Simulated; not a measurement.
# Ta4C3: a two-dimensional strain map

Aim: for Ta4C3, map the energy over biaxial and axial strain.

Method: DFT PBEsol, scalar-relativistic, plane waves, PAW.

1 further run of the same task is left out (set aside as unsound or not needed). Runs told in other sessions of the task aren't counted.

**1. The system as given**

The structure is trigonal, space group R3m (No. 160). The conventional cell has a = 3.103 Å, b = 3.103 Å, c = 30.494 Å, α = 90.00°, β = 90.00°, γ = 120.00°. Ta (site symmetry 3m) is surrounded by 6 C at 2.24 to 2.25 Å. Ta (site symmetry 3m) is surrounded by 3 C at 2.14 Å. Ta (site symmetry 3m) has 3 C at 2.17 Å in its first shell of neighbours. Around Ta (site symmetry 3m) lie 6 C at 2.19 to 2.22 Å. C (site symmetry 3m) has 6 Ta at 2.17 to 2.19 Å in its first shell of neighbours. Around C (site symmetry 3m) lie 6 Ta at 2.14 to 2.24 Å. C (site symmetry 3m) is surrounded by 6 Ta at 2.22 to 2.25 Å.

As a file:

```cif
data_structure
_symmetry_space_group_name_H-M 'R3m:H'
_symmetry_Int_Tables_number 160
_cell_length_a 3.1033
_cell_length_b 3.1033
_cell_length_c 30.4935
_cell_angle_alpha 90.000
_cell_angle_beta 90.000
_cell_angle_gamma 120.000
_cell_volume 254.32
loop_
_atom_site_label
_atom_site_type_symbol
_atom_site_symmetry_multiplicity
_atom_site_Wyckoff_symbol
_atom_site_fract_x
_atom_site_fract_y
_atom_site_fract_z
_atom_site_occupancy
Ta1 Ta 3 a 0.33333 0.66667 0.29329 1
Ta2 Ta 3 a 0.33333 0.66667 0.04221 1
Ta3 Ta 3 a 0.66667 0.33333 0.12372 1
Ta4 Ta 3 a 0.00000 0.00000 0.20560 1
C1 C 3 a 0.33333 0.66667 0.16407 1
C2 C 3 a 0.00000 0.00000 0.00398 1
C3 C 3 a 0.66667 0.33333 0.24879 1
```

It goes back to an entry of the Materials Project, which need not be the stable form.

It is the result of an earlier relaxation at this level (volume 12.11 Å³/atom; gap on the mesh: none (metal)).

**2. The reference cell**

Reference values: F = -39970.5518 eV; pressure -0.04 GPa; largest force 0.012 eV/Å; gap on the mesh none (metal). It was computed beforehand with the settings of the runs below.

**3. The scan: a two-dimensional strain map**

The cell is strained by p along both x and y and by q along z, with fractional coordinates fixed.

**4. Point p = -0.080, q = -0.080**

The input, input.yaml:

```yaml
crystal:
  lattice:
    - [1.4275057902, 0.8241708523, 9.3513501125]
    - [-1.4275057902, 0.8241708523, 9.3513501125]
    - [0.0, -1.6483417045, 9.3513501125]
  atoms:
    - { symbol: Ta, position: [0.3733722062, 0.3733722062, 0.3733722062] }
    - { symbol: Ta, position: [0.6244616004, 0.6244616004, 0.6244616004] }
    - { symbol: Ta, position: [0.2096180962, 0.2096180962, 0.2096180962] }
    - { symbol: Ta, position: [0.7943974378, 0.7943974378, 0.7943974378] }
    - { symbol: C, position: [0.5025935053, 0.5025935053, 0.5025935053] }
    - { symbol: C, position: [0.9960170753, 0.9960170753, 0.9960170753] }
    - { symbol: C, position: [0.0845400888, 0.0845400888, 0.0845400888] }
basis:
  ecutwfc: 420
kpoints:
  mp_grid: { grid: [12, 12, 12] }
hamiltonian:
  xc: pbesol
scf:
  occupations: { method: gaussian, width: 0.15 }
output:
  forces: true
  stress: true
  eigenvalues: true
```

Run with:

```console
> dft run input.yaml --threads 2 --pin off --max-ram 5120MiB --backend cpu --events-out ev --progress --plain --runs-dir out
```

What it wrote (excerpt; [...] marks lines left out):

```text
Warning: RAYON_NUM_THREADS=2 ignored (pool sized by the plan → 2); use --threads N
[...]
Pseudopotentials: kind: paw
Pseudopotential: Ta, paw, valence charge 13, recommended cutoff 420 eV (normal), Ta.paw
Pseudopotential: C, paw, valence charge 4, recommended cutoff 420 eV (normal), C.paw
Functional definition: PBEsol
[...]
Crystal: 7 atoms, lattice volume = 66.012 Å³
Basis set: ecut = 420 eV, 1297 PW (Γ), FFT grids on a1−a3, a2−a3, a3, exchange–correlation on 40×40×128 points (8 copies of the dense FFT grid, shifted against one another)
Bands: 39, of which v1, the nominal top of the filled ones, is band 32 counted from 1 (31 counted from 0)
Symmetry: 6 space group operations
Space group: R3m (ITA 160), of the structure as read, at distance tolerance 4.0e-5 Å
k-points: 189 of 1728 (time reversal used)
[...]
SCF iter   1: F=—  HF=-39964.493191 eV  |F-HF|=—  |Δ(HF+E_count)|=         —  Δρ=1.71e-2  dr2=2.07e0  ethr=1.77e-3  ⟨swp⟩=5.1  Hψ=29918  notcnv=0
[...]
SCF iter   8: F=-39964.352197 eV  HF=-39964.352197 eV  |F-HF|=5.78e-9  |Δ(HF+E_count)|=   1.76e-8  Δρ=1.81e-6  dr2=6.45e-9  ethr=1.56e-10  ⟨swp⟩=4.0  Hψ=23331  notcnv=0
[...]
SCF converged after 8 iterations
Free energy (F): -39964.352197 eV
[...]
E sigma→0 (E₀):  -39964.336646 eV
Entropy (-TS):   -0.031102 eV (-4.443 meV/atom)
Fermi energy:    25.113887 eV
[...]
--- Forces (eV/Å), atoms counted from 1 ---
  atom   1  Ta     0.00000000     0.00000000     0.64322666
  atom   2  Ta     0.00000000    -0.00000000    -3.88017314
  atom   3  Ta    -0.00000000     0.00000000     3.32580423
  atom   4  Ta     0.00000000    -0.00000000    -0.76736810
  atom   5  C      0.00000000     0.00000000     0.32486929
  atom   6  C      0.00000000     0.00000000     0.66254308
  atom   7  C      0.00000000    -0.00000000    -0.30886858
[...]
--- Stress (GPa, compression-positive) ---
      130.409349       0.000000      -0.000000
        0.000000     130.409349      -0.000000
       -0.000000      -0.000000     130.164545
  P = ⅓ Tr σ = 130.3277 GPa (1303.277 kbar)
--- Band table (eV; the first three rows and the last of 189) ---
[...]
```

Run time: 11 s. Hardware: 2 threads of Intel Xeon 6975P-C (Granite Rapids), shared host; peak memory 0.62 GiB.

**5. At p = -0.080, q = 0.000**

Changes to input.yaml since step 4:

```diff
@@ -2,5 +2,5 @@
   lattice:
-    - [1.4275057902, 0.8241708523, 9.3513501125]
-    - [-1.4275057902, 0.8241708523, 9.3513501125]
-    - [0.0, -1.6483417045, 9.3513501125]
+    - [1.4275057902, 0.8241708523, 10.1645109918]
+    - [-1.4275057902, 0.8241708523, 10.1645109918]
+    - [0.0, -1.6483417045, 10.1645109918]
   atoms:
@@ -25 +25,5 @@
   eigenvalues: true
+  write_density: true
+  write_potential: true
+  elf: true
+  volumetric_format: npy
```

Run with:

```console
> dft run input.yaml --threads 2 --pin off --max-ram 5120MiB --backend cpu --events-out ev --progress --plain --runs-dir out
```

What it wrote:

```text
[... 34 lines left out ...]
SCF 1 converged in 8 iterations: F = -39967.432480 eV  dr2 = 1.15e-8
SCF converged after 8 iterations
Free energy (F): -39967.432480 eV
Harris-Foulkes:  -39967.432480 eV  (|F-HF|=9.57e-9)
Internal energy: -39967.400058 eV  (E = F + TS)
E sigma→0 (E₀):  -39967.416269 eV
Entropy (-TS):   -0.032423 eV (-4.632 meV/atom)
Fermi energy:    23.015843 eV
--- Per-component energies (eV) ---
  E_band       = -80.015524
  E_kinetic    = 1790.293729
  E_local      = -1971.198516  (includes V_loc(G=0)·N_el)
  E_nonlocal   = 161.803758
  E_hartree    = 726.113165
  E_xc         = -1032.404802
  E_vxc        = -1020.816292  (∫ρ·V_xc dr)
  E_paw        = -33384.756780  (= ΣΔE_a)
  E_vpaw       = -492.325807  (= ΣTr[D̂ρ^β])
  E_aug_tail   = 0.000537  (compensation charges beyond the density's cutoff)
  E_ewald      = -6258.169036
  E_core_change = 0.917887  (= ΣΔE_core)
  E_smearing   = -0.032423  (= −TS)
  E_closure    = 0.000000  (closes the sum)
  Σ components = -39967.432480   (vs F -39967.432480, Δ=0.00e0)
--- Forces (eV/Å), atoms counted from 1 ---
  atom   1  Ta     0.00000000     0.00000000     0.32095717
  atom   2  Ta     0.00000000    -0.00000000    -2.56055226
  atom   3  Ta     0.00000000     0.00000000     1.76323030
  atom   4  Ta     0.00000000    -0.00000000    -0.48551143
  atom   5  C      0.00000000     0.00000000     0.18048200
  atom   6  C      0.00000000     0.00000000     1.06413313
  atom   7  C      0.00000000    -0.00000000    -0.28272347
  max |Σ_I F_I| component: 1.55e-5 eV/Å
--- Stress (GPa, compression-positive) ---
       87.777726       0.000000       0.000000
        0.000000      87.777726      -0.000000
        0.000000      -0.000000      45.781239
  P = ⅓ Tr σ = 73.7789 GPa (737.789 kbar)
--- Band table (eV; the first three rows and the last of 189) ---
  k-point 0: bands = ["-44.9980", "-44.7854", "-44.3910", "-44.1698", "-12.2866", "-11.7983", "-11.2755", "-11.1512", "-11.1512", "-10.9155", "-10.9155", "-10.7172", "-10.5216", "-10.5216", "-10.2816", "-10.2816", "7.8144", "9.3698", "11.0395", "13.8917", "15.6937", "18.1596", "18.1596", "18.4910", "18.8291", "18.8291", "19.9232", "20.4729", "20.4729", "21.2479", "22.5521", "22.5521", "23.9190", "24.1169", "24.1169", "24.7030", "24.7030", "25.4288", "25.4288"]
  k-point 1: bands = ["-44.9901", "-44.7776", "-44.3832", "-44.1623", "-12.2561", "-11.7867", "-11.3031", "-11.2188", "-11.1743", "-11.0092", "-10.9377", "-10.7276", "-10.6043", "-10.5429", "-10.3752", "-10.3020", "8.0363", "9.5125", "11.1034", "14.1541", "15.7240", "17.8457", "18.2728", "18.4421", "18.6237", "18.8936", "19.8907", "20.0228", "20.3892", "21.4344", "22.0098", "22.8008", "22.9663", "23.8074", "23.8757", "24.8808", "25.0496", "25.4709", "25.6397"]
  k-point 2: bands = ["-44.9682", "-44.7562", "-44.3621", "-44.1420", "-12.1716", "-11.7690", "-11.5447", "-11.3231", "-11.2367", "-11.1521", "-10.9977", "-10.8925", "-10.7073", "-10.6012", "-10.6003", "-10.3570", "8.6437", "9.8655", "11.1779", "14.8277", "15.8948", "17.3168", "17.6930", "18.4992", "18.5305", "18.9875", "18.9967", "19.8998", "20.2000", "20.9693", "21.8840", "22.0526", "23.3202", "23.5194", "24.1348", "24.7041", "24.7571", "26.1493", "26.2088"]
  k-point 188: bands = ["-44.9980", "-44.7854", "-44.3909", "-44.1698", "-12.2468", "-11.9013", "-11.1593", "-11.1512", "-11.1512", "-10.9156", "-10.9156", "-10.7704", "-10.5216", "-10.5216", "-10.2817", "-10.2817", "7.9251", "9.0758", "11.3734", "13.6253", "15.8365", "18.1721", "18.1721", "18.4315", "18.7898", "18.7898", "20.1816", "20.5583", "20.5583", "20.9132", "22.4813", "22.4813", "24.0105", "24.0105", "24.1118", "24.5384", "24.5384", "25.6580", "25.6580"]
```

Wall time 18 s (2 threads of Intel Xeon 6975P-C (Granite Rapids), shared host); peak memory 0.66 GiB.

The maps below are laid out on this run's own conventional cell (a, b, c = 2.855, 2.855, 30.494 Å).

Density in a lattice plane of the grid's cell (edges 2.86 and 30.49 Å, at 0.000 of the third edge), which holds Ta and C.

Ten even steps from '0' (0.21 e/Å³) to '9' (4.24 e/Å³):
```
001210
000000
000100
891019
000100
001210
420102
420002
001210
430003
001210
310001
520002
001210
000000
981018
000100
320002
001210
330003
```
Columns run along the first of these edges and rows up along the second, over one cell in 6 and 20 even steps from the bottom left corner. Atoms in the plane (fractional): Ta at (0.00, 0.37), Ta at (0.00, 0.62), Ta at (0.00, 0.21), Ta at (1.00, 0.79), C at (1.00, 0.50), C at (0.00, 1.00), C at (0.00, 0.08).

ELF in the same plane.

Values, 12 rows by 6 columns:
```
0.51 0.46 0.38 0.35 0.38 0.46
0.14 0.24 0.60 0.74 0.60 0.24
0.14 0.28 0.63 0.74 0.63 0.28
0.16 0.27 0.60 0.71 0.60 0.27
0.34 0.35 0.37 0.37 0.37 0.35
0.00 0.62 0.61 0.25 0.61 0.62
0.14 0.28 0.64 0.74 0.64 0.28
0.15 0.25 0.60 0.73 0.60 0.25
0.31 0.32 0.37 0.40 0.37 0.32
0.16 0.29 0.60 0.69 0.60 0.29
0.01 0.60 0.63 0.24 0.63 0.61
0.03 0.64 0.60 0.22 0.60 0.64
```
Columns run along the first of these edges and rows up along the second, over one cell in 6 and 12 even steps from the bottom left corner. Atoms in the plane (fractional): Ta at (0.00, 0.37), Ta at (0.00, 0.62), Ta at (0.00, 0.21), Ta at (1.00, 0.79), C at (1.00, 0.50), C at (0.00, 1.00), C at (0.00, 0.08).

Both are smooth fields of the valence electrons: close to the nuclei they are not physical.

The highest ELF values outside the cores: 0.79 beside C, off the lines to its neighbours, 0.7 Å from C; 0.79 in the shell around C, 0.6 Å from C; 0.77 on the C–Ta line, 0.7 Å from C.

**6. At p = -0.080, q = 0.080**

Changes to input.yaml since step 5:

```diff
@@ -2,5 +2,5 @@
   lattice:
-    - [1.4275057902, 0.8241708523, 10.1645109918]
-    - [-1.4275057902, 0.8241708523, 10.1645109918]
-    - [0.0, -1.6483417045, 10.1645109918]
+    - [1.4275057902, 0.8241708523, 10.9776718711]
+    - [-1.4275057902, 0.8241708523, 10.9776718711]
+    - [0.0, -1.6483417045, 10.9776718711]
   atoms:
@@ -25,5 +25 @@
   eigenvalues: true
-  write_density: true
-  write_potential: true
-  elf: true
-  volumetric_format: npy
```

Run with:

```console
> dft run input.yaml --threads 2 --pin off --max-ram 5120MiB --backend cpu --events-out ev --progress --plain --runs-dir out
```

What it wrote (excerpt; [...] marks lines left out):

```text
Warning: RAYON_NUM_THREADS=2 ignored (pool sized by the plan → 2); use --threads N
[...]
[... 4 set-up lines as earlier in the session ...]
[...]
Crystal: 7 atoms, lattice volume = 77.492 Å³
Basis set: ecut = 420 eV, 1513 PW (Γ), FFT grids on a1−a3, a2−a3, a3, exchange–correlation on 40×40×150 points (8 copies of the dense FFT grid, shifted against one another)
Bands: 39, of which v1, the nominal top of the filled ones, is band 32 counted from 1 (31 counted from 0)
[... 1 set-up line as earlier in the session ...]
Space group: R3m (ITA 160), of the structure as read, at distance tolerance 4.3e-5 Å
k-points: 189 of 1728 (time reversal used)
[...]
SCF iter   9: F=-39967.948563 eV  HF=-39967.948563 eV  |F-HF|=3.19e-9  |Δ(HF+E_count)|=   1.53e-8  Δρ=1.70e-6  dr2=4.29e-9  ethr=1.56e-10  ⟨swp⟩=10.6  Hψ=28374  notcnv=0
[...]
SCF converged after 9 iterations
Free energy (F): -39967.948563 eV
[...]
E sigma→0 (E₀):  -39967.926301 eV
Entropy (-TS):   -0.044523 eV (-6.360 meV/atom)
Fermi energy:    21.130862 eV
[...]
--- Forces (eV/Å), atoms counted from 1 ---
  atom   1  Ta     0.00000000     0.00000000     0.21057204
  atom   2  Ta     0.00000000    -0.00000000    -1.32209716
  atom   3  Ta     0.00000000     0.00000000     0.40864849
  atom   4  Ta     0.00000000    -0.00000000    -0.39893490
  atom   5  C      0.00000000     0.00000000     0.08328870
  atom   6  C      0.00000000     0.00000000     1.26157015
  atom   7  C      0.00000000    -0.00000000    -0.24304106
[...]
--- Stress (GPa, compression-positive) ---
       59.657156       0.000000       0.000000
        0.000000      59.657156      -0.000000
        0.000000      -0.000000     -12.607588
  P = ⅓ Tr σ = 35.5689 GPa (355.689 kbar)
--- Band table (eV; the first three rows and the last of 189) ---
[...]
```

Run time: 12 s. Hardware: 2 threads of Intel Xeon 6975P-C (Granite Rapids), shared host; peak memory 0.67 GiB.

**7. Point p = 0.000, q = -0.080**

Changes to input.yaml since step 6:

```diff
@@ -2,5 +2,5 @@
   lattice:
-    - [1.4275057902, 0.8241708523, 10.9776718711]
-    - [-1.4275057902, 0.8241708523, 10.9776718711]
-    - [0.0, -1.6483417045, 10.9776718711]
+    - [1.5516367285, 0.8958378829, 9.3513501125]
+    - [-1.5516367285, 0.8958378829, 9.3513501125]
+    - [0.0, -1.7916757658, 9.3513501125]
   atoms:
```

Run with:

```console
> dft run input.yaml --threads 2 --pin off --max-ram 5120MiB --backend cpu --events-out ev --progress --plain --runs-dir out
```

What it wrote (excerpt; [...] marks lines left out):

```text
[...]
SCF converged after 8 iterations
Free energy (F): -39969.504700 eV
[...]
E sigma→0 (E₀):  -39969.491255 eV
Entropy (-TS):   -0.026889 eV (-3.841 meV/atom)
Fermi energy:    21.007710 eV
[...]
--- Forces (eV/Å), atoms counted from 1 ---
  atom   1  Ta     0.00000000     0.00000000     0.71281006
  atom   2  Ta    -0.00000000    -0.00000000    -0.71203047
  atom   3  Ta     0.00000000    -0.00000000     0.57278911
  atom   4  Ta     0.00000000     0.00000000    -0.51409221
  atom   5  C      0.00000000     0.00000000     0.43473954
  atom   6  C      0.00000000     0.00000000    -0.35327651
  atom   7  C      0.00000000     0.00000000    -0.14092463
[...]
--- Stress (GPa, compression-positive) ---
       21.560009       0.000000       0.000000
        0.000000      21.560009       0.000000
        0.000000       0.000000      51.179378
  P = ⅓ Tr σ = 31.4331 GPa (314.331 kbar)
--- Band table (eV; the first three rows and the last of 189) ---
[...]
```

Run time: 11 s. Hardware: 2 threads of Intel Xeon 6975P-C (Granite Rapids), shared host; peak memory 0.67 GiB.

**8. At p = 0.000, q = 0.080**

Changes to input.yaml since step 7:

```diff
@@ -2,5 +2,5 @@
   lattice:
-    - [1.5516367285, 0.8958378829, 9.3513501125]
-    - [-1.5516367285, 0.8958378829, 9.3513501125]
-    - [0.0, -1.7916757658, 9.3513501125]
+    - [1.5516367285, 0.8958378829, 10.9776718711]
+    - [-1.5516367285, 0.8958378829, 10.9776718711]
+    - [0.0, -1.7916757658, 10.9776718711]
   atoms:
```

Run with:

```console
> dft run input.yaml --threads 2 --pin off --max-ram 5120MiB --backend cpu --events-out ev --progress --plain --runs-dir out
```

What it wrote (excerpt; [...] marks lines left out):

```text
Warning: RAYON_NUM_THREADS=2 ignored (pool sized by the plan → 2); use --threads N
[...]
[... 4 set-up lines as earlier in the session ...]
[...]
Crystal: 7 atoms, lattice volume = 91.555 Å³
Basis set: ecut = 420 eV, 1783 PW (Γ), FFT grids on a1−a3, a2−a3, a3, exchange–correlation on 48×48×150 points (8 copies of the dense FFT grid, shifted against one another)
Bands: 39, of which v1, the nominal top of the filled ones, is band 32 counted from 1 (31 counted from 0)
[... 1 set-up line as earlier in the session ...]
Space group: R3m (ITA 160), of the structure as read, at distance tolerance 4.5e-5 Å
k-points: 189 of 1728 (time reversal used)
[...]
SCF iter   9: F=-39969.690056 eV  HF=-39969.690056 eV  |F-HF|=3.83e-9  |Δ(HF+E_count)|=   1.61e-8  Δρ=1.28e-6  dr2=4.59e-9  ethr=1.56e-10  ⟨swp⟩=4.0  Hψ=22464  notcnv=0
[...]
SCF converged after 9 iterations
Free energy (F): -39969.690056 eV
[...]
E sigma→0 (E₀):  -39969.677131 eV
Entropy (-TS):   -0.025851 eV (-3.693 meV/atom)
Fermi energy:    17.650199 eV
[...]
--- Forces (eV/Å), atoms counted from 1 ---
  atom   1  Ta     0.00000000     0.00000000    -0.11116867
  atom   2  Ta     0.00000000    -0.00000000     0.75367924
  atom   3  Ta     0.00000000    -0.00000000    -0.94704759
  atom   4  Ta     0.00000000     0.00000000     0.09204334
  atom   5  C      0.00000000     0.00000000     0.01352008
  atom   6  C      0.00000000     0.00000000     0.13233772
  atom   7  C      0.00000000     0.00000000     0.06664432
[...]
--- Stress (GPa, compression-positive) ---
      -11.278032       0.000000       0.000000
        0.000000     -11.278032       0.000000
        0.000000       0.000000     -38.025310
  P = ⅓ Tr σ = -20.1938 GPa (-201.938 kbar)
--- Band table (eV; the first three rows and the last of 189) ---
[...]
```

It took 15 s on 2 threads of Intel Xeon 6975P-C (Granite Rapids), shared host; peak memory 0.73 GiB.

**9. p = 0.080, q = -0.080**

Changes to input.yaml since step 8:

```diff
@@ -2,5 +2,5 @@
   lattice:
-    - [1.5516367285, 0.8958378829, 10.9776718711]
-    - [-1.5516367285, 0.8958378829, 10.9776718711]
-    - [0.0, -1.7916757658, 10.9776718711]
+    - [1.6757676668, 0.9675049135, 9.3513501125]
+    - [-1.6757676668, 0.9675049135, 9.3513501125]
+    - [0.0, -1.935009827, 9.3513501125]
   atoms:
```

Run with:

```console
> dft run input.yaml --threads 2 --pin off --max-ram 5120MiB --backend cpu --events-out ev --progress --plain --runs-dir out
```

What it wrote (excerpt; [...] marks lines left out):

```text
[...]
SCF converged after 8 iterations
Free energy (F): -39968.832134 eV
[...]
E sigma→0 (E₀):  -39968.815242 eV
Entropy (-TS):   -0.033783 eV (-4.826 meV/atom)
Fermi energy:    17.908154 eV
[...]
--- Forces (eV/Å), atoms counted from 1 ---
  atom   1  Ta     0.00000000    -0.00000000     0.85910793
  atom   2  Ta     0.00000000    -0.00000000     0.89061734
  atom   3  Ta     0.00000000     0.00000000    -1.18036747
  atom   4  Ta     0.00000000     0.00000000    -0.46311085
  atom   5  C      0.00000000    -0.00000000     0.77381896
  atom   6  C      0.00000000     0.00000000    -0.75111053
  atom   7  C      0.00000000    -0.00000000    -0.12895705
[...]
--- Stress (GPa, compression-positive) ---
      -30.633307       0.000000       0.000000
        0.000000     -30.633307      -0.000000
        0.000000      -0.000000       7.954603
  P = ⅓ Tr σ = -17.7707 GPa (-177.707 kbar)
--- Band table (eV; the first three rows and the last of 189) ---
[...]
```

Wall time 13 s (2 threads of Intel Xeon 6975P-C (Granite Rapids), shared host); peak memory 0.72 GiB.

(Part 1 of 2 ends here.)
